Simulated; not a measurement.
# CH₅FSeSi: single points with varied inputs, part 2 of 2

Gaussian basis; the settings change from run to run. The steps go on from the part before.

**7. HSE06/def2-mTZVP**

Set apart from the defaults: multiplicity 3, restricted open-shell orbitals, density fitting with cc-pVTZ-jkfit, D3(BJ) with three-body dispersion, the search for lower states set to light.

in.yaml reads:

```yaml
crystal:
  periodic: [false, false, false]
  atoms:
    - {symbol: C, position_ang: [0.022030, 0.604538, -1.003141]}
    - {symbol: Si, position_ang: [0.411300, -0.676643, 0.275969]}
    - {symbol: F, position_ang: [1.817020, -0.289748, 0.939320]}
    - {symbol: Se, position_ang: [-1.205530, -0.851333, 1.856059]}
    - {symbol: H, position_ang: [-0.903314, 0.352058, -1.524766]}
    - {symbol: H, position_ang: [-0.098985, 1.587936, -0.543223]}
    - {symbol: H, position_ang: [0.832299, 0.665769, -1.734165]}
    - {symbol: H, position_ang: [0.547806, -2.045014, -0.275270]}
    - {symbol: H, position_ang: [-1.334127, 0.606136, 1.992217]}
basis:
  gaussian: {orbitals: def2-mTZVP, fitting: {mean_field: cc-pVTZ-jkfit}}
magnetization: {spin_polarized: false, initial_magnetization: 2}
hamiltonian: {xc: {name: HSE06}, dispersion: d3bjatm}
scf: {lower_state_search: light}
output: {forces: true}
```

On the command line:

```
dft run in.yaml --threads 4 --pin off --events-out ev --progress --plain --max-ram 10444MiB
```

What it wrote:

```text
Functional definition: HSE06
  name "HSE06"
  cite "Heyd, Scuseria & Ernzerhof, J. Chem. Phys. 118, 8207 (2003) doi:10.1063/1.1564060"
  cite "Krukau, Vydrov, Izmaylov & Scuseria, J. Chem. Phys. 125, 224106 (2006) doi:10.1063/1.2404663"
  cite "Heyd & Scuseria, J. Chem. Phys. 120, 7274 (2004) doi:10.1063/1.1668634"
  cite "Ernzerhof & Perdew, J. Chem. Phys. 109, 3313 (1998) doi:10.1063/1.476928"
  cite "Perdew, Burke & Ernzerhof, Phys. Rev. Lett. 77, 3865 (1996) doi:10.1103/PhysRevLett.77.3865"
  parent pbe
  parameter a = 0.25
  parameter omega = 0.11/bohr
  # The whole range is PBE's own exchange, as in plane waves. The composition of these papers is wPBEh.
  exchange = pbe_x - a*pbe_x_sr(omega) + a*exact_x_sr(omega)
  correlation = pbe_c
636 factors; integrals over basis functions are off by at most 1.5e-1 eV
636 factors; integrals over basis functions are off by at most 1.8e-7 eV
mean field evaluation 1: about -77037.4937 eV, gradient 6.1e1 eV
mean field evaluation 2: about -77037.4916 eV, gradient 6.1e1 eV
mean field evaluation 4: about -77041.4878 eV, gradient 2.9e1 eV
mean field evaluation 8: about -77046.3274 eV, gradient 5.8e-1 eV
mean field evaluation 16: about -77046.3280 eV, gradient 2.3e-4 eV
mean field evaluation 32: about -77045.4212 eV, gradient 4.7e0 eV
mean field evaluation 64: about -77046.1968 eV, gradient 2.6e0 eV
mean field -77046.32797653 eV, -2831.4003292608 hartree, gradient 7.7e-6 eV, S^2 2.000000; 7 other end points of the search recorded, 0 dependent functions left out
the calculation of the forces begins
reference -77046.32801956 eV, -2831.4003308419 hartree; 35, 33 occupied and 76, 78 virtual orbitals, 636 factors
Total energy: -77046.47284876 eV, -2831.4056532171 hartree
Atom 0 at     0.022030     0.604538    -1.003141 Å, force    -0.126787     0.091129     0.032357 eV/Å
Atom 1 at     0.411300    -0.676643     0.275969 Å, force     0.593681    -0.077018    -0.922867 eV/Å
Atom 2 at     1.817020    -0.289748     0.939320 Å, force     0.143421     0.007611     0.351977 eV/Å
Atom 3 at    -1.205530    -0.851333     1.856059 Å, force    -0.236835    -5.480225     0.405458 eV/Å
Atom 4 at    -0.903314     0.352058    -1.524766 Å, force    -0.012974     0.086997    -0.105881 eV/Å
Atom 5 at    -0.098985     1.587936    -0.543223 Å, force    -0.061295     0.002384    -0.004675 eV/Å
Atom 6 at     0.832299     0.665769    -1.734165 Å, force    -0.021320    -0.039148    -0.018547 eV/Å
Atom 7 at     0.547806    -2.045014    -0.275270 Å, force    -0.011804     0.087390     0.024751 eV/Å
Atom 8 at    -1.334127     0.606136     1.992217 Å, force    -0.266085     5.320881     0.237427 eV/Å
Dipole moment:    -0.098782    -0.041841    -0.407177 e Å
```

Wall time 6 s (4 threads of Arm Neoverse V2, shared host); peak memory 0.45 GiB.

Largest force 5.500 eV/Å, dipole 2.02 D.

**8. B3LYP5/def2-mTZVPP**

in.yaml: that of step 7 with these lines changed.

```diff
@@ -13,6 +13,4 @@
 basis:
-  gaussian: {orbitals: def2-mTZVP, fitting: {mean_field: cc-pVTZ-jkfit}}
-magnetization: {spin_polarized: false, initial_magnetization: 2}
-hamiltonian: {xc: {name: HSE06}, dispersion: d3bjatm}
-scf: {lower_state_search: light}
+  gaussian: {orbitals: def2-mTZVPP}
+hamiltonian: {xc: {name: B3LYP5}}
 output: {forces: true}
```

The command is unchanged.

What it wrote:

```text
Functional definition: B3LYP5
  name "B3LYP5"
  cite "Stephens, Devlin, Chabalowski & Frisch, J. Phys. Chem. 98, 11623 (1994) doi:10.1021/j100096a001"
  cite "Becke, Phys. Rev. A 38, 3098 (1988) doi:10.1103/PhysRevA.38.3098"
  cite "Lee, Yang & Parr, Phys. Rev. B 37, 785 (1988) doi:10.1103/PhysRevB.37.785"
  cite "Vosko, Wilk & Nusair, Can. J. Phys. 58, 1200 (1980) doi:10.1139/p80-159"
  parameter a0 = 0.2
  parameter ax = 0.72
  parameter ac = 0.81
  exchange = (1 - a0 - ax)*slater_x + ax*b88_x + a0*exact_x
  correlation = (1 - ac)*vwn5_c + ac*lyp_c
1205 factors; integrals over basis functions are off by at most 1.1e-3 eV
mean field evaluation 1: about -77055.2470 eV, gradient 5.8e1 eV
mean field evaluation 2: about -77050.3954 eV, gradient 7.6e1 eV
mean field evaluation 4: about -77061.5858 eV, gradient 3.9e0 eV
mean field evaluation 8: about -77061.6574 eV, gradient 3.1e-1 eV
mean field evaluation 16: about -77061.6576 eV, gradient 3.0e-5 eV
mean field -77061.65758419 eV, -2831.9636819513 hartree, gradient 3.0e-5 eV, S^2 0.000000; 0 other end points of the search recorded, 0 dependent functions left out
the calculation of the forces begins
reference -77061.65782591 eV, -2831.9636908346 hartree; 34, 34 occupied and 97, 97 virtual orbitals, 1205 factors
Total energy: -77061.65782591 eV, -2831.9636908346 hartree
Atom 0 at     0.022030     0.604538    -1.003141 Å, force    -0.022599     0.110957    -0.111558 eV/Å
Atom 1 at     0.411300    -0.676643     0.275969 Å, force    -0.150450    -0.386862    -0.294790 eV/Å
Atom 2 at     1.817020    -0.289748     0.939320 Å, force     0.450460     0.125534     0.193579 eV/Å
Atom 3 at    -1.205530    -0.851333     1.856059 Å, force    -0.237257    -0.060340     0.242836 eV/Å
Atom 4 at    -0.903314     0.352058    -1.524766 Å, force    -0.012914     0.020593    -0.031875 eV/Å
Atom 5 at    -0.098985     1.587936    -0.543223 Å, force    -0.003432     0.033912    -0.025986 eV/Å
Atom 6 at     0.832299     0.665769    -1.734165 Å, force     0.005204     0.027467    -0.031325 eV/Å
Atom 7 at     0.547806    -2.045014    -0.275270 Å, force     0.001794     0.083644     0.028094 eV/Å
Atom 8 at    -1.334127     0.606136     1.992217 Å, force    -0.030807     0.045095     0.031027 eV/Å
Dipole moment:    -0.167340     0.194530    -0.327004 e Å
```

Run time: 2 s. Hardware: 4 threads of Arm Neoverse V2, shared host; peak memory 0.29 GiB.

Largest force 0.509 eV/Å, dipole 2.00 D.

**9. wB97/pcseg-2**

This run has a point charge of 2.00 e beside it.

in.yaml: that of step 8 with these lines changed.

```diff
@@ -13,4 +13,3 @@
 basis:
-  gaussian: {orbitals: def2-mTZVPP}
-hamiltonian: {xc: {name: B3LYP5}}
-output: {forces: true}
+  gaussian: {orbitals: pcseg-2, point_charges: [{charge: 2.00, position_ang: [4.823, -0.863, 0.591]}]}
+hamiltonian: {xc: {name: wB97}}
```

Same command.

What it wrote:

```text
Functional definition: wB97
  name "wB97"
  cite "Chai & Head-Gordon, J. Chem. Phys. 128, 084106 (2008) doi:10.1063/1.2834918"
  cite "Becke, J. Chem. Phys. 107, 8554 (1997) doi:10.1063/1.475007"
  parameter omega = 0.4/bohr
  parameter cx1 = 1.13116
  parameter cx2 = -2.74915
  parameter cx3 = 12.0900
  parameter cx4 = -5.71642
  parameter css1 = -2.55352
  parameter css2 = 11.8926
  parameter css3 = -26.9452
  parameter css4 = 17.0927
  parameter cos1 = 3.99051
  parameter cos2 = -17.0066
  parameter cos3 = 1.07292
  parameter cos4 = 8.88211
  # The coefficients of nought are those of the uniform gas.
  exchange = spin_sum(e_x_unif_sr(omega)*poly(b97_u_x, 1, cx1, cx2, cx3, cx4)) + exact_x_lr(omega)
  correlation = spin_sum(e_c_pw_same_spin*poly(b97_u_same, 1, css1, css2, css3, css4))
      + integral(e_c_pw_opposite_spin*poly(b97_u_opposite, 1, cos1, cos2, cos3, cos4))
1203 factors; their error is unknown
365 factors; integrals over basis functions are off by at most 6.9e-5 eV
mean field evaluation 1: about -77069.4345 eV, gradient 4.6e1 eV
mean field evaluation 2: about -77070.7170 eV, gradient 4.4e1 eV
mean field evaluation 4: about -77073.4629 eV, gradient 1.8e0 eV
mean field evaluation 8: about -77073.4731 eV, gradient 1.1e-1 eV
mean field evaluation 16: about -77073.4144 eV, gradient 2.6e-4 eV
mean field -77073.41437153 eV, -2832.3957359173 hartree, gradient 1.2e-5 eV, S^2 0.000000; 0 other end points of the search recorded, 0 dependent functions left out
reference -77073.41435909 eV, -2832.3957354600 hartree; 34, 34 occupied and 173, 173 virtual orbitals, 1203 factors
Total energy: -77073.41435909 eV, -2832.3957354600 hartree
```

Wall time 5.5 s (4 threads of Arm Neoverse V2, shared host); peak memory 0.4 GiB.

**10. BHLYP/def2-TZVPP**

This run has the search for lower states set to off.

in.yaml: that of step 9 with these lines changed.

```diff
@@ -13,3 +13,5 @@
 basis:
-  gaussian: {orbitals: pcseg-2, point_charges: [{charge: 2.00, position_ang: [4.823, -0.863, 0.591]}]}
-hamiltonian: {xc: {name: wB97}}
+  gaussian: {orbitals: def2-TZVPP}
+hamiltonian: {xc: {name: BHLYP}}
+scf: {lower_state_search: off}
+output: {forces: true}
```

Same command.

What it wrote:

```text
Functional definition: BHLYP
  name "BHLYP"
  cite "Becke, J. Chem. Phys. 98, 1372 (1993) doi:10.1063/1.464304"
  cite "Becke, Phys. Rev. A 38, 3098 (1988) doi:10.1103/PhysRevA.38.3098"
  cite "Lee, Yang & Parr, Phys. Rev. B 37, 785 (1988) doi:10.1103/PhysRevB.37.785"
  parameter a = 0.5
  exchange = (1 - a)*b88_x + a*exact_x
  correlation = lyp_c
these checks for a lower state are left out or cut short: stability, starts, cluster_reference, orbital_swaps, neighbouring_geometries, increment
1466 factors; their error is unknown
mean field evaluation 1: about -77060.2998 eV, gradient 4.8e1 eV
mean field evaluation 2: about -77060.9494 eV, gradient 4.6e1 eV
mean field evaluation 4: about -77064.6953 eV, gradient 1.9e0 eV
mean field evaluation 8: about -77064.7018 eV, gradient 9.5e-2 eV
mean field evaluation 16: about -77065.6266 eV, gradient 1.4e-4 eV
mean field -77065.62659851 eV, -2832.1095405373 hartree, gradient 8.1e-6 eV, S^2 0.000000; 0 other end points of the search recorded, 0 dependent functions left out
the calculation of the forces begins
reference -77065.62677366 eV, -2832.1095469739 hartree; 34, 34 occupied and 188, 188 virtual orbitals, 1466 factors
Total energy: -77065.62677366 eV, -2832.1095469739 hartree
Atom 0 at     0.022030     0.604538    -1.003141 Å, force    -0.022126     0.111445    -0.113082 eV/Å
Atom 1 at     0.411300    -0.676643     0.275969 Å, force     0.355202    -0.144036    -0.008200 eV/Å
Atom 2 at     1.817020    -0.289748     0.939320 Å, force    -0.395576    -0.102782    -0.179594 eV/Å
Atom 3 at    -1.205530    -0.851333     1.856059 Å, force     0.018441     0.270676     0.010752 eV/Å
Atom 4 at    -0.903314     0.352058    -1.524766 Å, force     0.260706     0.083232     0.131048 eV/Å
Atom 5 at    -0.098985     1.587936    -0.543223 Å, force     0.033778    -0.261896    -0.144063 eV/Å
Atom 6 at     0.832299     0.665769    -1.734165 Å, force    -0.231883    -0.004400     0.192936 eV/Å
Atom 7 at     0.547806    -2.045014    -0.275270 Å, force    -0.004398     0.277987     0.094518 eV/Å
Atom 8 at    -1.334127     0.606136     1.992217 Å, force    -0.014145    -0.230226     0.015684 eV/Å
Dipole moment:    -0.173541     0.186500    -0.325350 e Å
Checks for a lower state left out: stability, starts, cluster_reference, orbital_swaps, neighbouring_geometries, increment
```

It took 3.3 s on 4 threads of Arm Neoverse V2, shared host; peak memory 0.62 GiB.

Largest force 0.446 eV/Å, dipole 1.98 D.

**11. All runs side by side**

| level | charge | multiplicity | geometry | functions | energy (eV) | time |
| --- | --- | --- | --- | --- | --- | --- |
| B2PLYP/cc-pVTZ | 0 | 1 | relaxed | 207 | -77052.108 | 17 s |
| B2PLYP/aug-cc-pVDZ | 0 | 1 | shaken, point charge | 154 | -77040.420 | 11 s |
| MP2/def2-SVP | 0 | 1 | shaken | 103 | -76987.831 | 0.65 s |
| HF/aug-pcseg-2 | 0 | 1 | relaxed | 316 | -76986.170 | 3.9 s |
| PBE0/cc-pVTZ | 0 | 1 | shaken | 207 | -77051.606 | 27 s |
| HSE06/def2-mTZVP | 0 | 3 | relaxed | 111 | -77046.473 | 6 s |
| B3LYP5/def2-mTZVPP | 0 | 1 | relaxed | 131 | -77061.658 | 2 s |
| wB97/pcseg-2 | 0 | 1 | relaxed, point charge | 207 | -77073.414 | 5.5 s |
| BHLYP/def2-TZVPP | 0 | 1 | relaxed | 222 | -77065.627 | 3.3 s |

**12. Summary of results**

The summary covers parts 1 to 2.

| quantity | value |
| --- | --- |
| runs | 9 |
| quickest | MP2/def2-SVP, 0.65 s |
| slowest | PBE0/cc-pVTZ, 27 s |
| spread of total energies, same state and geometry | 79.5 eV |
| dipole, same state and geometry | 1.98 to 2.05 D |

PBE0/cc-pVTZ took 41 times as long as MP2/def2-SVP. The jobs differ in tasks and options as well as level. The totals spread over 79 eV; they can't be compared across methods or bases. At the PBE0-D4/def2-TZVP geometry and in the same state, the sound runs without point charges leave forces up to 0.95 eV/Å (HF/aug-pcseg-2), against 15.2 eV/Å where the atoms were moved. At that geometry and state the dipole changes by 3 % between the lowest and highest value.
